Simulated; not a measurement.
# CoCH3 (quintet): B2PLYP, RPA-PBE over vertical spin and charge gaps, def2-SVP

Aim: run CoCH3 (quintet) with these functionals over vertical spin and charge gaps, and hold them against the top wave-function level at the same points.

Computed with an electronic-structure code, Gaussian basis. Level: def2-SVP, all electrons in the functionals, frozen cores in the correlation of double hybrids and RPA.

The runs, in order: B2PLYP, RPA-PBE, at charge 0, quintet; charge 0, triplet; charge 0, septet; charge 1, quartet; charge 1, sextet.

6 further runs of the same task are left out: 1 for a known fault of the program, 5 set aside as unsound or not needed.

## Step 1: What is computed

The geometry is a PBE0/def2-TZVP stationary point (not a proven minimum).

5 atoms, charge 0, spin multiplicity 5.

Atoms are counted from 1 here; the program's logs count them from 0.

Bond lengths: Co1–C2 2.007 Å, C2–H3 1.096 Å, C2–H4 1.096 Å, C2–H5 1.096 Å. Angles: Co1–C2–H3 110.6°, Co1–C2–H4 110.6°, Co1–C2–H5 110.6°, H3–C2–H4 108.3°, H3–C2–H5 108.3°, H4–C2–H5 108.3°.

No dispersion term is added.

The geometry shown and the zero of energy belong to the point charge 0, quintet. The yardstick, UCCSD(T), and other wave-function levels (R restricted, U unrestricted, valence and pair active spaces) come from earlier runs.

## Step 2: B2PLYP, charge 0, quintet

in.yaml

```yaml
crystal:
  periodic: [false, false, false]
  atoms:
    - {symbol: Co, position_ang: [-0.423748, 0.003371, 0.002483]}
    - {symbol: C, position_ang: [1.583352, -0.012598, -0.009277]}
    - {symbol: H, position_ang: [1.961456, -1.041141, -0.006411]}
    - {symbol: H, position_ang: [1.978888, 0.501465, 0.873992]}
    - {symbol: H, position_ang: [1.968411, 0.492665, -0.902201]}
basis:
  gaussian: {orbitals: def2-SVP}
magnetization: {spin_polarized: true, initial_magnetization: 4}
hamiltonian: {xc: {name: B2PLYP}}
correlation: {electrons: outside_noble_gas}
```

The run is started by

```
$ dft run in.yaml --threads 1 --pin off --events-out ev --progress --plain --max-ram 3968MiB --backend cpu
```

What it wrote:

```text
Functional definition: B2PLYP
  name "B2PLYP"
  cite "Grimme, J. Chem. Phys. 124, 034108 (2006) doi:10.1063/1.2148954"
  cite "Becke, Phys. Rev. A 38, 3098 (1988) doi:10.1103/PhysRevA.38.3098"
  cite "Lee, Yang & Parr, Phys. Rev. B 37, 785 (1988) doi:10.1103/PhysRevB.37.785"
  parameter a = 0.53
  parameter c = 0.27
  exchange = (1 - a)*b88_x + a*exact_x
  correlation = (1 - c)*lyp_c + c*(mp2_os + mp2_ss)
638 factors; integrals over basis functions are off by at most 1.1e-3 eV
mean field evaluation 1: about -38687.7462 eV, gradient 2.7e1 eV
mean field evaluation 2: about -38687.8160 eV, gradient 2.7e1 eV
mean field evaluation 4: about -38691.6548 eV, gradient 3.2e0 eV
mean field evaluation 8: about -38691.9014 eV, gradient 1.0e0 eV
mean field evaluation 16: about -38692.2931 eV, gradient 2.2e-3 eV
mean field evaluation 32: about -38692.2870 eV, gradient 1.6e0 eV
mean field evaluation 64: about -38692.2586 eV, gradient 1.8e-1 eV
mean field -38692.29309899 eV, -1421.9155448095 hartree, gradient 1.6e-6 eV, S^2 6.003240; 6 other end points of the search recorded, 0 dependent functions left out
10 core orbitals not correlated: weight in the atoms' cores, before any rotation towards them, 1.000 or more for the frozen orbitals, at most 0.000 for the correlated occupied ones
reference -38692.29323641 eV, -1421.9155498597 hartree; 10, 6 occupied and 40, 44 virtual orbitals, 638 factors
second order -9.91048620 eV of doubles, -0.00000000 eV of singles
Total energy: -38694.96906768 eV, -1422.0138848453 hartree
```

Run time: 11 s. Hardware: 1 thread of AMD EPYC 7R13, shared host.

From the report: ⟨S²⟩ of the determinant 6.003 (pure quintet: 6.00).

## Step 3: B2PLYP, charge 0, triplet

Changes to in.yaml since step 2:

```diff
@@ -10,3 +10,3 @@
   gaussian: {orbitals: def2-SVP}
-magnetization: {spin_polarized: true, initial_magnetization: 4}
+magnetization: {spin_polarized: true, initial_magnetization: 2}
 hamiltonian: {xc: {name: B2PLYP}}
```

Same command.

What it wrote:

```text
Functional definition: B2PLYP
  name "B2PLYP"
  cite "Grimme, J. Chem. Phys. 124, 034108 (2006) doi:10.1063/1.2148954"
  cite "Becke, Phys. Rev. A 38, 3098 (1988) doi:10.1103/PhysRevA.38.3098"
  cite "Lee, Yang & Parr, Phys. Rev. B 37, 785 (1988) doi:10.1103/PhysRevB.37.785"
  parameter a = 0.53
  parameter c = 0.27
  exchange = (1 - a)*b88_x + a*exact_x
  correlation = (1 - c)*lyp_c + c*(mp2_os + mp2_ss)
638 factors; integrals over basis functions are off by at most 1.1e-3 eV
mean field evaluation 1: about -38683.6982 eV, gradient 4.4e1 eV
mean field evaluation 2: about -38683.7424 eV, gradient 4.4e1 eV
mean field evaluation 4: about -38690.2351 eV, gradient 1.6e1 eV
mean field evaluation 8: about -38691.6169 eV, gradient 6.1e-1 eV
mean field evaluation 16: about -38691.6580 eV, gradient 1.1e-1 eV
mean field evaluation 32: about -38692.5350 eV, gradient 1.9e-1 eV
mean field evaluation 64: about -38692.2740 eV, gradient 4.0e-6 eV
mean field evaluation 96: about -38692.5432 eV, gradient 4.6e-2 eV
mean field evaluation 128: about -38692.5372 eV, gradient 1.7e0 eV
mean field evaluation 160: about -38651.6476 eV, gradient 6.5e1 eV
mean field evaluation 192: about -38692.5489 eV, gradient 8.6e-3 eV
mean field -38692.54930198 eV, -1421.9249600959 hartree, gradient 1.5e-8 eV, S^2 2.694398; 11 other end points of the search recorded, 0 dependent functions left out
10 core orbitals not correlated: weight in the atoms' cores, before any rotation towards them, 1.000 or more for the frozen orbitals, at most 0.000 for the correlated occupied ones
reference -38692.54943709 eV, -1421.9249650611 hartree; 9, 7 occupied and 41, 43 virtual orbitals, 638 factors
second order -10.93417445 eV of doubles, -0.00000000 eV of singles
Total energy: -38695.50166419 eV, -1422.0334574059 hartree
```

Wall time 30 s (1 thread of AMD EPYC 7R13, shared host).

From the report: ⟨S²⟩ of the determinant 2.694 (pure triplet: 2.00). The determinant is far from a pure spin state, so its energy mixes those of several spin states (harmless only where they are near-degenerate, as at dissociation).

From charge 0, quintet: -12.3 kcal/mol.

## Step 4: B2PLYP, charge 0, septet

Changes to in.yaml since step 3:

```diff
@@ -10,3 +10,3 @@
   gaussian: {orbitals: def2-SVP}
-magnetization: {spin_polarized: true, initial_magnetization: 2}
+magnetization: {spin_polarized: true, initial_magnetization: 6}
 hamiltonian: {xc: {name: B2PLYP}}
```

Launched as before.

What it wrote:

```text
Functional definition: B2PLYP
  name "B2PLYP"
  cite "Grimme, J. Chem. Phys. 124, 034108 (2006) doi:10.1063/1.2148954"
  cite "Becke, Phys. Rev. A 38, 3098 (1988) doi:10.1103/PhysRevA.38.3098"
  cite "Lee, Yang & Parr, Phys. Rev. B 37, 785 (1988) doi:10.1103/PhysRevB.37.785"
  parameter a = 0.53
  parameter c = 0.27
  exchange = (1 - a)*b88_x + a*exact_x
  correlation = (1 - c)*lyp_c + c*(mp2_os + mp2_ss)
638 factors; integrals over basis functions are off by at most 1.1e-3 eV
mean field evaluation 1: about -38671.1151 eV, gradient 4.5e1 eV
mean field evaluation 2: about -38671.2031 eV, gradient 4.5e1 eV
mean field evaluation 4: about -38684.7099 eV, gradient 1.4e1 eV
mean field evaluation 8: about -38686.0313 eV, gradient 2.4e0 eV
mean field evaluation 16: about -38686.2151 eV, gradient 2.1e-1 eV
mean field evaluation 32: about -38686.2354 eV, gradient 6.2e-3 eV
mean field evaluation 64: about -38686.5606 eV, gradient 1.3e-2 eV
mean field evaluation 96: about -38686.2354 eV, gradient 1.9e-5 eV
mean field evaluation 128: about -38686.5367 eV, gradient 4.4e0 eV
mean field evaluation 160: about -38686.5605 eV, gradient 3.0e-1 eV
mean field evaluation 192: about -38686.5604 eV, gradient 3.0e-1 eV
mean field evaluation 224: about -38686.5627 eV, gradient 8.7e-3 eV
mean field evaluation 256: about -38657.9069 eV, gradient 4.6e1 eV
mean field -38686.56059112 eV, -1421.7048790311 hartree, gradient 5.0e-10 eV, S^2 12.004964; 8 other end points of the search recorded, 0 dependent functions left out
10 core orbitals not correlated: weight in the atoms' cores, before any rotation towards them, 1.000 or more for the frozen orbitals, at most 0.000 for the correlated occupied ones
reference -38686.56072748 eV, -1421.7048840422 hartree; 11, 5 occupied and 39, 45 virtual orbitals, 638 factors
second order -9.11488999 eV of doubles, -0.00000000 eV of singles
Total energy: -38689.02174778 eV, -1421.7953248699 hartree
```

Wall time 2.3 min (1 thread of AMD EPYC 7R13, shared host).

From the report: ⟨S²⟩ of the determinant 12.005 (pure septet: 12.00).

From charge 0, quintet: +137.1 kcal/mol.

## Step 5: B2PLYP, charge 1, quartet

Changes to in.yaml since step 4:

```diff
@@ -10,3 +10,4 @@
   gaussian: {orbitals: def2-SVP}
-magnetization: {spin_polarized: true, initial_magnetization: 6}
+total_charge: 1
+magnetization: {spin_polarized: true, initial_magnetization: 3}
 hamiltonian: {xc: {name: B2PLYP}}
```

The command is unchanged.

What it wrote:

```text
Functional definition: B2PLYP
  name "B2PLYP"
  cite "Grimme, J. Chem. Phys. 124, 034108 (2006) doi:10.1063/1.2148954"
  cite "Becke, Phys. Rev. A 38, 3098 (1988) doi:10.1103/PhysRevA.38.3098"
  cite "Lee, Yang & Parr, Phys. Rev. B 37, 785 (1988) doi:10.1103/PhysRevB.37.785"
  parameter a = 0.53
  parameter c = 0.27
  exchange = (1 - a)*b88_x + a*exact_x
  correlation = (1 - c)*lyp_c + c*(mp2_os + mp2_ss)
638 factors; integrals over basis functions are off by at most 1.1e-3 eV
mean field evaluation 1: about -38647.2744 eV, gradient 1.0e2 eV
mean field evaluation 2: about -38647.3336 eV, gradient 1.0e2 eV
mean field evaluation 4: about -38593.0499 eV, gradient 1.4e2 eV
mean field evaluation 8: about -38685.4172 eV, gradient 6.8e0 eV
mean field evaluation 16: about -38685.7870 eV, gradient 2.7e-6 eV
mean field evaluation 32: about -38685.7766 eV, gradient 1.0e-1 eV
mean field evaluation 64: about -38685.6388 eV, gradient 4.5e0 eV
mean field evaluation 96: about -38685.7870 eV, gradient 1.3e-8 eV
mean field -38685.78703445 eV, -1421.6764513476 hartree, gradient 1.3e-8 eV, S^2 3.812129; 6 other end points of the search recorded, 0 dependent functions left out
10 core orbitals not correlated: weight in the atoms' cores, before any rotation towards them, 1.000 or more for the frozen orbitals, at most 0.000 for the correlated occupied ones
reference -38685.78716267 eV, -1421.6764560596 hartree; 9, 6 occupied and 41, 44 virtual orbitals, 638 factors
second order -10.02199587 eV of doubles, -0.00000000 eV of singles
Total energy: -38688.49310155 eV, -1421.7758974795 hartree
```

Run time: 16 s. Hardware: 1 thread of AMD EPYC 7R13, shared host; peak memory 0.26 GiB.

From the report: ⟨S²⟩ of the determinant 3.812 (pure quartet: 3.75).

From charge 0, quintet: +149.3 kcal/mol.

## Step 6: B2PLYP, charge 1, sextet

Changes to in.yaml since step 5:

```diff
@@ -11,3 +11,3 @@
 total_charge: 1
-magnetization: {spin_polarized: true, initial_magnetization: 3}
+magnetization: {spin_polarized: true, initial_magnetization: 5}
 hamiltonian: {xc: {name: B2PLYP}}
```

Same command.

What it wrote:

```text
Functional definition: B2PLYP
  name "B2PLYP"
  cite "Grimme, J. Chem. Phys. 124, 034108 (2006) doi:10.1063/1.2148954"
  cite "Becke, Phys. Rev. A 38, 3098 (1988) doi:10.1103/PhysRevA.38.3098"
  cite "Lee, Yang & Parr, Phys. Rev. B 37, 785 (1988) doi:10.1103/PhysRevB.37.785"
  parameter a = 0.53
  parameter c = 0.27
  exchange = (1 - a)*b88_x + a*exact_x
  correlation = (1 - c)*lyp_c + c*(mp2_os + mp2_ss)
638 factors; integrals over basis functions are off by at most 1.1e-3 eV
mean field evaluation 1: about -38672.5170 eV, gradient 4.5e1 eV
mean field evaluation 2: about -38672.5974 eV, gradient 4.4e1 eV
mean field evaluation 4: about -38682.1563 eV, gradient 8.4e0 eV
mean field evaluation 8: about -38683.0849 eV, gradient 2.3e-1 eV
mean field evaluation 16: about -38683.0950 eV, gradient 1.6e-2 eV
mean field evaluation 32: about -38683.0951 eV, gradient 1.0e-4 eV
mean field evaluation 64: about -38683.0951 eV, gradient 6.5e-6 eV
mean field evaluation 96: about -38683.0931 eV, gradient 6.6e-2 eV
mean field -38683.09513343 eV, -1421.5775258100 hartree, gradient 2.2e-11 eV, S^2 8.754482; 6 other end points of the search recorded, 0 dependent functions left out
10 core orbitals not correlated: weight in the atoms' cores, before any rotation towards them, 1.000 or more for the frozen orbitals, at most 0.000 for the correlated occupied ones
reference -38683.09526859 eV, -1421.5775307768 hartree; 10, 5 occupied and 40, 45 virtual orbitals, 638 factors
second order -8.53455908 eV of doubles, -0.00000000 eV of singles
Total energy: -38685.39959954 eV, -1421.6622133773 hartree
```

It took 31 s on 1 thread of AMD EPYC 7R13, shared host.

From the report: ⟨S²⟩ of the determinant 8.754 (pure sextet: 8.75).

From charge 0, quintet: +220.7 kcal/mol.

[end of part 1 of 2]
